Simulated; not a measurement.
# CaZrSe: one candidate of a structure search, part 3 of 3

Where does this trial cell of CaZrSe go when cell and atoms are let free?

DFT PBE, scalar-relativistic, plane waves, PAW.

### 4 Spin check on a coarse mesh

Input file input.yaml:

```yaml
crystal:
  lattice:
    - [3.7737344296, 0.0, 0.0]
    - [0.0, 3.7737344296, 0.0]
    - [0.0, 0.0, 6.5944671076]
  atoms:
    - { symbol: Ca, position: [0.5, 0.5, 0.5] }
    - { symbol: Zr, position: [0.5, 0.5, 0.0], spin: 1.0 }
    - { symbol: Se, position: [0.0, 0.0, 0.0] }
basis:
  ecutwfc: 420
kpoints:
  mp_grid: { grid: [4, 4, 4] }
hamiltonian:
  xc: pbe
scf:
  occupations: { method: gaussian, width: 0.1 }
  lower_state_search: "off"
output:
  forces: true
  stress: true
  eigenvalues: true
  populations: true
magnetization:
  spin_polarized: true
```

Run with:

```sh
> dft run input.yaml --threads 1 --pin off --max-ram 2048MiB --backend cpu --events-out ev --progress --plain --runs-dir out
```

Standard output, shortened:

```text
[...]
SCF converged after 17 iterations
Magnetization: 0.1575 μB (19.0788 up, 18.9212 down)
Absolute magnetization: 0.1630 μB (∫|ρ↑−ρ↓|, with the PAW one-centre terms)
Spin contamination: 0.0041 ħ² per cell (⟨S²⟩ above its minimum at these occupations)
Per-site moments (μB) at R_I (Å): [(0.0020628650350122714, 1.3601088409425), (0.07378174303325806, 1.1007286972965145), (0.007251523583563348, 1.1007286972965145)]
[...]
       -0.026902       0.000000       0.000000
        0.000000      -0.026902       0.000000
        0.000000       0.000000      -0.118898
  P = ⅓ Tr σ = -0.0576 GPa (-0.576 kbar)
--- Band table (eV; the first three rows and the last of 36) ---
[... band rows left out ...]
[...]
--- Löwdin populations: 3 sites ---
  site symbol       q [e]    m [muB]
     0     Ca      9.1192    -0.0034
     1     Zr     12.1672     0.1513
     2     Se     16.2773     0.0023
  spilling = 0.011484 (of n_electrons = 38.000000)
```

Run time: 10 s. Hardware: 1 thread of Arm Neoverse V1, shared host; peak memory 0.38 GiB.

Site by site:

| atom | moment in the atom's sphere (μB) | Löwdin electrons |
| --- | --- | --- |
| Ca1 | 0.00 | 9.12 |
| Zr2 | 0.07 | 12.17 |
| Se3 | 0.01 | 16.28 |

The Löwdin counts miss 0.44 of the 38 electrons, which the atomic orbitals do not span, so they are no charges.

The same cell is solved with trial moments on Zr. The largest site moment that stays is 0.07 μB and the cell's total 0.16 μB. The workflow keeps spin only above 0.25 μB on a site, so the next run goes without spin.

### 5 Relaxation on the finer mesh

The end of the coarse run is made exact in the group found at a tolerance of 0.06 Å and reduced to its primitive cell.

Input file input.yaml:

```yaml
crystal:
  lattice:
    - [3.7737344296, 0.0, 0.0]
    - [0.0, 3.7737344296, 0.0]
    - [0.0, 0.0, 6.5944671076]
  atoms:
    - { symbol: Ca, position: [0.5, 0.5, 0.5] }
    - { symbol: Zr, position: [0.5, 0.5, 0.0] }
    - { symbol: Se, position: [0.0, 0.0, 0.0] }
basis:
  ecutwfc: 420
kpoints:
  mp_grid: { grid: [12, 12, 8] }
hamiltonian:
  xc: pbe
scf:
  occupations: { method: gaussian, width: 0.1 }
output:
  forces: true
  stress: true
  eigenvalues: true
  write_density: true
  write_potential: true
  elf: true
  volumetric_format: npy
relax:
  adjacent_minimum: "off"
  f_tol: 0.01
  max_steps: 80
  cell: { stress_tol: 0.05 }
```

Run with:

```sh
> dft run input.yaml --threads 1 --pin off --max-ram 2048MiB --backend cpu --events-out ev --progress --plain --runs-dir out
```

Standard output, shortened:

```text
Warning: RAYON_NUM_THREADS=1 ignored (pool sized by the plan → 1); use --threads N
[...]
[... 5 set-up lines as earlier in the session ...]
[...]
Crystal: 3 atoms, lattice volume = 93.912 Å³
[...]
  cell:  # Å, volume = 95.2833 Å³
    - [3.7685019023387794, -8.994151976241777e-35, 0.0]
    - [-7.994801756659356e-35, 3.7685019023387794, 0.0]
    - [0.0, 0.0, 6.709332719018587]
  atoms:
    - { symbol: Ca, position: [0.5000000000000001, 0.5000000000000001, 0.49999999999999994] }
    - { symbol: Zr, position: [0.5000000000000001, 0.5000000000000001, 0.0] }
    - { symbol: Se, position: [-3.947247664483621e-35, -1.1296836750205648e-36, 0.0] }
```

It took 97 s on 1 thread of Arm Neoverse V1, shared host; peak memory 0.55 GiB.

Step by step:

```csv
step,E - E(step 1) (eV/cell),largest force component (eV/Å),pressure (GPa),volume (Å³)
1,0.0000,0.0000,0.16,93.91
2,-0.0029,0.0000,0.19,94.36
3,-0.0041,0.0000,-0.04,95.36
4,-0.0041,0.0000,0.01,95.28
5,-0.0042,0.0000,0.01,95.28
```

Step 1 is the start. Step 5 repeats the geometry before it on a plane-wave basis chosen anew for that cell, so its energy need not be comparable with the rows above.

|  | before | after | change |
| --- | --- | --- | --- |
| a (Å) | 3.774 | 3.769 | -0.1 % |
| b (Å) | 3.774 | 3.769 | -0.1 % |
| c (Å) | 6.594 | 6.709 | +1.7 % |
| volume (Å³/atom) | 31.30 | 31.76 | +1.5 % |
| shortest distance (Å) | 2.668 | 2.665 | -0.1 % |
| space group (0.01 Å) | P4/mmm | P4/mmm | same |

Forces and stress were held to the start's 16 operations: a distortion of lower symmetry was not tested.

Density in a lattice plane of the grid's cell (edges 3.77 and 6.71 Å, at 0.500 of the third edge), which holds Ca and Zr.

Ten even steps from '0' (0.04 e/Å³) to '9' (6.74 e/Å³):
```
00001355531000
00000133310000
00000000000000
00000000000000
00000000000000
00000000000000
00000000000000
00000122210000
00001367631000
00001489841000
00001367631000
00000122210000
00000000000000
00000000000000
00000000000000
00000000000000
00000000000000
00000133310000
00001355531000
00002554552000
```
Columns run along the first of these edges and rows up along the second, over one cell in 14 and 20 even steps from the bottom left corner. Atoms in the plane (fractional): Ca at (0.50, 0.50), Zr at (0.50, 0.00).

ELF in the same plane.

Ten even steps from ' ' (0.08) to '@' (0.86):
```
....  ..**@@##**##@@**..  ..
....    ::**%%@@%%**::    ..
....      ::==++==::      ..
......::::--======--::::....
::::::--==============--::::
----::::..............::::--
----..      ::--::      ..--
==::    ::**@@@@@@**::    ::
==..  ..##@@@@@@@@@@##..  ..
==..  ::%%@@@@%%@@@@%%::  ..
==..  ..##@@@@@@@@@@##..  ..
==::    ::**@@@@@@**::    ::
----..      ::--::      ..--
----::::..............::::--
::::::--==============--::::
......::::--======--::::....
....      ::==++==::      ..
....    ::**%%@@%%**::    ..
....  ..**@@##**##@@**..  ..
....  ::##@@==  ==@@##::  ..
```
Columns run along the first of these edges and rows up along the second, over one cell in 14 and 20 even steps from the bottom left corner. Atoms in the plane (fractional): Ca at (0.50, 0.50), Zr at (0.50, 0.00).

Both are smooth fields of the valence electrons: close to the nuclei they are not physical.

The highest ELF values outside the cores: 0.81 in the shell around Se, 0.8 Å from Se; 0.52 between the atoms, 1.6 Å from Zr.

### 6 Summary of results

This closing draws on all 3 parts. Changes of volume or cell count from the first structure of part 1.

| quantity | value |
| --- | --- |
| symmetry at the end (tolerance 0.05 Å) | space group P4/mmm (No. 123) |
| conventional cell | a = 3.769 Å, b = 3.769 Å, c = 6.709 Å, α = 90.00°, β = 90.00°, γ = 90.00° |
| volume | 31.76 Å³/atom |
| energy over the elements | -0.29 eV/atom |
| gap on the mesh | none (metal) |

What this shows: The symmetry goes from space group Pmmm (No. 47) to space group P4/mmm (No. 123), and the volume per atom grows by 47.4 % from the first guess. It lies below the elements, which doesn't yet make it stable: competing phases were not computed in this session. No finished test with a distortion of lower symmetry is shown, so the end may be a saddle point. Other magnetic orders were not searched.
